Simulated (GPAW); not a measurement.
Crystal: TaV.

```
Ta V
1.0
     1.60670   -2.30777    0.00000
     1.60670    2.30777    0.00000
     0.00000    0.00000    4.34136
Ta V
1 1
Direct
  0.00000 0.00000 0.00000
  0.50000 0.50000 0.50000
```

The cell comes from a database or a generator and needn't be the stable form of this composition.

| Item | Value |
| --- | --- |
| Program | GPAW 26.7.0 |
| Task | relaxation of cell and atoms |
| Functional | LDA |
| Potentials or basis | the program's PAW data sets (release 1.2.1) made for this functional |
| Cutoff | 600 eV |
| Basis | pw |
| k mesh | 7 × 7 × 5 |
| Occupations | fermi-dirac, width 0.05 eV |
| Spin | collinear spin, ferromagnetic start |
| Starting moments | [0.0, 2.0] μB |

At the start: pressure -12.3 GPa; volume 16.10 Å³/atom.

Task: How do energy, volume and symmetry change on relaxing?

Result: Over 6 steps the energy falls by 44.6 meV/atom and the volume is 15.04 Å³/atom (-6.6 %); space group Cmmm (No. 65, to 0.05 Å); moment 0.00 μB per cell.

The path:
```
step  energy change (eV)  largest force (eV/Å)  pressure (GPa)  volume (Å³)
   1              0.0000                0.0000          -12.32        32.19
   2             -0.0545                0.0000           -7.93        31.35
   3             -0.0889                0.0000            0.61        29.98
   4             -0.0890                0.0000           -0.02        30.07
   5             -0.0890                0.0000           -0.02        30.07
   6             -0.0893                0.0000            0.00        30.07
```

Final structure:
```xyz
2
Lattice="1.5637 -2.2598 0.0000 1.5637 2.2598 0.0000 0.0000 0.0000 4.2555" Properties=species:S:1:pos:R:3 pbc="T T T"
Ta    0.0000    0.0000    0.0000
V     1.5637    0.0000    2.1278
```

Caveat: each step starts from the last one's moments, so a moment once lost doesn't come back; the real-space grid changes only in steps as the cell moves.

Cost: the LDA cell relaxation behind this (2 atoms in its input) took 4.3 min of wall time on one thread of Arm Neoverse V1. The host was shared with other jobs, which can slow a run.
